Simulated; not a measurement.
**GeH₄ (singlet): one geometry, many settings**

Aim: run GeH₄ (singlet) at one geometry under a spread of methods and options, and see what each costs and gives.

Method: the settings change from run to run; program: unnamed code, Gaussian basis.

7 further runs of the same task are left out: 2 that didn't finish, 5 set aside as unsound or not needed.

## 1. What is computed

The geometry is a PBE0/def2-TZVP stationary point (not a proven minimum). No spin-orbit coupling is included. The filled d shell of Ge may be among the frozen orbitals whatever the setting's name suggests; the logs give the count.

5 atoms, charge 0, spin multiplicity 1.

Atoms are counted from 1 here; the program's logs count them from 0.

Bond lengths: Ge1–H2 1.534 Å, Ge1–H3 1.534 Å, Ge1–H4 1.534 Å, Ge1–H5 1.534 Å. Angles: H2–Ge1–H3 109.5°, H2–Ge1–H4 109.5°, H2–Ge1–H5 109.5°, H3–Ge1–H4 109.5°, H3–Ge1–H5 109.5°, H4–Ge1–H5 109.5°.

## 2. CCSDT on RHF/6-31G*

File in.yaml:

```yaml
crystal:
  periodic: [false, false, false]
  atoms:
    - {symbol: Ge, position_ang: [0.000000, 0.000000, 0.000000]}
    - {symbol: H, position_ang: [0.884324, 0.887199, 0.886047]}
    - {symbol: H, position_ang: [-0.887886, -0.884021, 0.885661]}
    - {symbol: H, position_ang: [-0.883825, 0.884513, -0.889224]}
    - {symbol: H, position_ang: [0.887387, -0.887691, -0.882484]}
basis:
  gaussian: {orbitals: "6-31G*"}
magnetization: {spin_polarized: false}
correlation: {method: ccsdt, electrons: outside_noble_gas}
output: {forces: true}
```

Command:

```sh
$ dft run in.yaml --threads 1 --pin off --events-out ev --progress --plain --max-ram 2393MiB
```

The log of the run:

```text
Functional definition: HF
  name "HF"
  cite "Fock, Z. Phys. 61, 126 (1930) doi:10.1007/BF01340294"
  parent pbe
  exchange = exact_x
  correlation = 0
782 factors; integrals over basis functions are off by at most 4.9e-8 eV
mean field evaluation 1: about -56527.9798 eV, gradient 8.8e0 eV
mean field evaluation 2: about -56527.9976 eV, gradient 8.9e0 eV
mean field evaluation 4: about -56528.3973 eV, gradient 1.6e0 eV
mean field evaluation 8: about -56528.4004 eV, gradient 5.8e-5 eV
mean field evaluation 16: about -56528.4001 eV, gradient 3.2e-1 eV
mean field -56528.40044126 eV, -2077.3803998902 hartree, gradient 2.7e-6 eV, S^2 0.000000; 0 other end points of the search recorded, 0 dependent functions left out
14 core orbitals not correlated: weight in the atoms' cores, before any rotation towards them, 1.000 or more for the frozen orbitals, at most 0.000 for the correlated occupied ones
reference -56528.40044126 eV, -2077.3803998902 hartree; 4, 4 occupied and 25, 25 virtual orbitals, 782 factors
second order -2.27230073 eV of doubles, -0.00000000 eV of singles
cycle   1  -2.74747496 eV  change   -4.8e-1 eV  update   6.0e-2
cycle   2  -3.01878115 eV  change   -2.7e-1 eV  update   2.5e-2
cycle   3  -3.03746189 eV  change   -1.9e-2 eV  update   5.9e-3
cycle   4  -3.03782541 eV  change   -3.6e-4 eV  update   1.7e-3
cycle   5  -3.03727475 eV  change    5.5e-4 eV  update   4.0e-4
cycle   6  -3.03706642 eV  change    2.1e-4 eV  update   1.0e-4
cycle   7  -3.03710265 eV  change   -3.6e-5 eV  update   2.4e-5
cycle   8  -3.03711502 eV  change   -1.2e-5 eV  update   6.0e-6
cycle   9  -3.03711326 eV  change    1.8e-6 eV  update   1.9e-6
cycle  10  -3.03711252 eV  change    7.4e-7 eV  update   5.6e-7
the calculation of the forces begins
Total energy: -56531.43755378 eV, -2077.4920117167 hartree
Atom 0 at     0.000000     0.000000     0.000000 Å, force    -0.000000     0.000000     0.000006 eV/Å
Atom 1 at     0.884324     0.887199     0.886047 Å, force     0.213195     0.213888     0.213612 eV/Å
Atom 2 at    -0.887886    -0.884021     0.885661 Å, force    -0.214054    -0.213122     0.213519 eV/Å
Atom 3 at    -0.883825     0.884513    -0.889224 Å, force    -0.213079     0.213245    -0.214381 eV/Å
Atom 4 at     0.887387    -0.887691    -0.882484 Å, force     0.213938    -0.214011    -0.212756 eV/Å
Dipole moment:     0.000000    -0.000000    -0.000000 e Å
```

Run time: 4.2 s. Hardware: 1 thread of AMD EPYC 7R43, shared host.

From the report: correlation -3.0371 eV; T1 0.014; largest double amplitude 0.04.

## 3. CCSDT(Q)/B on UHF/6-31G

in.yaml: that of step 2 with these lines changed.

```diff
@@ -9,5 +9,4 @@
 basis:
-  gaussian: {orbitals: "6-31G*"}
-magnetization: {spin_polarized: false}
-correlation: {method: ccsdt, electrons: outside_noble_gas}
-output: {forces: true}
+  gaussian: {orbitals: 6-31G}
+magnetization: {spin_polarized: true, initial_magnetization: 0}
+correlation: {method: ccsdt_q_b, electrons: outside_noble_gas}
```

The command is unchanged.

The log of the run:

```text
Functional definition: HF
  name "HF"
  cite "Fock, Z. Phys. 61, 126 (1930) doi:10.1007/BF01340294"
  parent pbe
  exchange = exact_x
  correlation = 0
682 factors; integrals over basis functions are off by at most 3.4e-8 eV
mean field evaluation 1: about -56526.2608 eV, gradient 6.0e0 eV
mean field evaluation 2: about -56526.2890 eV, gradient 6.0e0 eV
mean field evaluation 4: about -56526.6067 eV, gradient 9.3e-1 eV
mean field evaluation 8: about -56526.6093 eV, gradient 1.4e-4 eV
mean field evaluation 16: about -56526.6093 eV, gradient 8.1e-7 eV
mean field -56526.60931053 eV, -2077.3145770502 hartree, gradient 8.1e-7 eV, S^2 0.000000; 0 other end points of the search recorded, 0 dependent functions left out
14 core orbitals not correlated: weight in the atoms' cores, before any rotation towards them, 0.998 or more for the frozen orbitals, at most 0.001 for the correlated occupied ones
reference -56526.60931053 eV, -2077.3145770502 hartree; 4, 4 occupied and 19, 19 virtual orbitals, 682 factors
second order -1.67912329 eV of doubles, -0.00000000 eV of singles
cycle   1  -2.10232590 eV  change   -4.2e-1 eV  update   5.5e-2
cycle   2  -2.34296256 eV  change   -2.4e-1 eV  update   2.3e-2
cycle   3  -2.35029611 eV  change   -7.3e-3 eV  update   4.2e-3
cycle   4  -2.35137569 eV  change   -1.1e-3 eV  update   1.1e-3
cycle   5  -2.35123291 eV  change    1.4e-4 eV  update   3.0e-4
cycle   6  -2.35112281 eV  change    1.1e-4 eV  update   6.0e-5
cycle   7  -2.35115048 eV  change   -2.8e-5 eV  update   2.1e-5
cycle   8  -2.35115640 eV  change   -5.9e-6 eV  update   5.3e-6
cycle   9  -2.35115401 eV  change    2.4e-6 eV  update   1.2e-6
cycle  10  -2.35115464 eV  change   -6.3e-7 eV  update   2.8e-7
perturbative correction -0.00060922 eV, -0.0000223886 hartree
Total energy: -56528.96107440 eV, -2077.4010027781 hartree
```

Run time: 5.5 s. Hardware: 1 thread of AMD EPYC 7R43, shared host.

From the report: ⟨S²⟩ of the determinant 0.000 (pure singlet: 0.00); correlation -2.3518 eV; T1 0.009; largest double amplitude 0.04.

## 4. CASSCF(6,7)/6-31G

in.yaml: that of step 3 with these lines changed.

```diff
@@ -10,3 +10,2 @@
   gaussian: {orbitals: 6-31G}
-magnetization: {spin_polarized: true, initial_magnetization: 0}
-correlation: {method: ccsdt_q_b, electrons: outside_noble_gas}
+correlation: {active_space: {window: {electrons: 6, orbitals: 7}, states: [{multiplicity: 1, weights: [1, 1, 1]}, {multiplicity: 3, weights: [1]}]}}
```

Same command.

The log of the run:

```text
Functional definition: HF
  name "HF"
  cite "Fock, Z. Phys. 61, 126 (1930) doi:10.1007/BF01340294"
  parent pbe
  exchange = exact_x
  correlation = 0
682 factors; integrals over basis functions are off by at most 3.4e-8 eV
mean field evaluation 1: about -56526.2608 eV, gradient 8.4e0 eV
mean field evaluation 2: about -56526.2890 eV, gradient 8.5e0 eV
mean field evaluation 4: about -56526.6067 eV, gradient 1.3e0 eV
mean field evaluation 8: about -56526.6093 eV, gradient 2.0e-4 eV
mean field -56526.60931053 eV, -2077.3145770502 hartree, gradient 1.2e-6 eV, S^2 0.000000; 0 other end points of the search recorded, 0 dependent functions left out
reference -56526.60931053 eV, -2077.3145770502 hartree; 18, 18 occupied and 19, 19 virtual orbitals, 682 factors
state -56527.64516930 eV, -2077.3526441577 hartree
state -56517.31361187 eV, -2076.9729664251 hartree
state -56517.27215921 eV, -2076.9714430682 hartree
state -56518.69427688 eV, -2077.0237049285 hartree
Total energy: -56520.23130432 eV, -2077.0801896449 hartree
```

It took 12 s on 1 thread of AMD EPYC 7R43, shared host.

From the report: 1,225 determinants; active occupations (of the averaged states) 1.96, 1.72, 1.49, 0.53, 0.24, 0.04, 0.03.

## 5. CISDTQ/STO-3G

in.yaml: that of step 4 with these lines changed.

```diff
@@ -9,3 +9,5 @@
 basis:
-  gaussian: {orbitals: 6-31G}
-correlation: {active_space: {window: {electrons: 6, orbitals: 7}, states: [{multiplicity: 1, weights: [1, 1, 1]}, {multiplicity: 3, weights: [1]}]}}
+  gaussian: {orbitals: STO-3G}
+correlation: {active_space: {ras: {orbitals: [4, 0, 4], electrons: 8, max_holes: 4, max_particles: 4}, fixed_orbitals: true}}
+accuracy: high
+scf: {lower_state_search: light}
```

The command is unchanged.

The log of the run:

```text
Functional definition: HF
  name "HF"
  cite "Fock, Z. Phys. 61, 126 (1930) doi:10.1007/BF01340294"
  parent pbe
  exchange = exact_x
  correlation = 0
293 factors; integrals over basis functions are off by at most 4.5e-8 eV
mean field evaluation 1: about -55894.0197 eV, gradient 5.5e0 eV
mean field evaluation 2: about -55894.0162 eV, gradient 5.5e0 eV
mean field evaluation 4: about -55894.1941 eV, gradient 1.5e-1 eV
mean field evaluation 8: about -55894.1944 eV, gradient 8.2e-5 eV
mean field -55894.19436103 eV, -2054.0737563221 hartree, gradient 2.2e-8 eV, S^2 0.000000; 0 other end points of the search recorded, 0 dependent functions left out
reference -55894.19436103 eV, -2054.0737563221 hartree; 18, 18 occupied and 4, 4 virtual orbitals, 293 factors
state -55895.32356891 eV, -2054.1152539463 hartree
WARN: the results are in doubt because the space or a class takes a part of the degenerate orbitals at -17.7701 eV
Total energy: -55895.32356891 eV, -2054.1152539463 hartree
In doubt: the space or a class takes a part of the degenerate orbitals at -17.7701 eV
```

Run time: 0.27 s. Hardware: 1 thread of AMD EPYC 7R43, shared host.

From the report: 879 determinants. Mind the lines of doubt at the end of the log.

## 6. MRCISD+Q(6,4)/6-31G

in.yaml: that of step 5 with these lines changed.

```diff
@@ -9,5 +9,3 @@
 basis:
-  gaussian: {orbitals: STO-3G}
-correlation: {active_space: {ras: {orbitals: [4, 0, 4], electrons: 8, max_holes: 4, max_particles: 4}, fixed_orbitals: true}}
-accuracy: high
-scf: {lower_state_search: light}
+  gaussian: {orbitals: 6-31G}
+correlation: {method: fic_mrcisd_q, electrons: outside_noble_gas, active_space: {window: {electrons: 6, orbitals: 4}, states: [{multiplicity: 1, weights: [0.5, 1]}]}}
```

Launched as before.

The log of the run:

```text
Functional definition: HF
  name "HF"
  cite "Fock, Z. Phys. 61, 126 (1930) doi:10.1007/BF01340294"
  parent pbe
  exchange = exact_x
  correlation = 0
682 factors; integrals over basis functions are off by at most 3.4e-8 eV
mean field evaluation 1: about -56526.2608 eV, gradient 8.4e0 eV
mean field evaluation 2: about -56526.2890 eV, gradient 8.5e0 eV
mean field evaluation 4: about -56526.6067 eV, gradient 1.3e0 eV
mean field evaluation 8: about -56526.6093 eV, gradient 2.0e-4 eV
mean field -56526.60931053 eV, -2077.3145770502 hartree, gradient 1.2e-6 eV, S^2 0.000000; 0 other end points of the search recorded, 0 dependent functions left out
reference -56526.60931053 eV, -2077.3145770502 hartree; 18, 18 occupied and 19, 19 virtual orbitals, 682 factors
state -56526.37166480 eV, -2077.3058437306 hartree
state -56515.92825504 eV, -2076.9220555007 hartree
contracted CI cycle   1: correlation 0.00000000 eV, 0.0000000000 hartree, residual 1.09e1 eV
contracted CI cycle   2: correlation -2.32090438 eV, -0.0852916628 hartree, residual 2.36e0 eV
contracted CI cycle   3: correlation -2.43751339 eV, -0.0895769649 hartree, residual 6.40e-1 eV
contracted CI cycle   4: correlation -2.44544299 eV, -0.0898683721 hartree, residual 1.48e-1 eV
contracted CI cycle   5: correlation -2.44587116 eV, -0.0898841073 hartree, residual 3.25e-2 eV
contracted CI cycle   6: correlation -2.44589263 eV, -0.0898848962 hartree, residual 8.95e-3 eV
contracted CI cycle   7: correlation -2.44589435 eV, -0.0898849596 hartree, residual 2.45e-3 eV
contracted CI cycle   8: correlation -2.44589448 eV, -0.0898849643 hartree, residual 7.06e-4 eV
state -56526.37166480 eV, -2077.3058437306 hartree; corrected -56528.98400589 eV, -2077.4018454948 hartree
contracted CI cycle   1: correlation 0.00000000 eV, 0.0000000000 hartree, residual 1.03e1 eV
contracted CI cycle   2: correlation -2.39510221 eV, -0.0880183829 hartree, residual 2.49e0 eV
contracted CI cycle   3: correlation -2.56057746 eV, -0.0940994860 hartree, residual 8.28e-1 eV
contracted CI cycle   4: correlation -2.58050824 eV, -0.0948319286 hartree, residual 3.25e-1 eV
contracted CI cycle   5: correlation -2.58430656 eV, -0.0949715143 hartree, residual 1.70e-1 eV
contracted CI cycle   6: correlation -2.58529632 eV, -0.0950078872 hartree, residual 8.23e-2 eV
contracted CI cycle   7: correlation -2.58552674 eV, -0.0950163553 hartree, residual 4.12e-2 eV
contracted CI cycle   8: correlation -2.58558773 eV, -0.0950185965 hartree, residual 2.21e-2 eV
contracted CI cycle   9: correlation -2.58560245 eV, -0.0950191375 hartree, residual 9.41e-3 eV
contracted CI cycle  10: correlation -2.58560577 eV, -0.0950192593 hartree, residual 4.76e-3 eV
contracted CI cycle  11: correlation -2.58560665 eV, -0.0950192919 hartree, residual 2.39e-3 eV
contracted CI cycle  12: correlation -2.58560685 eV, -0.0950192990 hartree, residual 9.92e-4 eV
state -56515.92825504 eV, -2076.9220555007 hartree; corrected -56518.78561890 eV, -2077.0270616858 hartree
Total energy: -56522.18508123 eV, -2077.1519896222 hartree
```

It took 4 s on 1 thread of AMD EPYC 7R43, shared host.

From the report: 16 determinants; active occupations (of the averaged states) 2.00, 2.00, 1.33, 0.67.

[end of part 1 of 2]
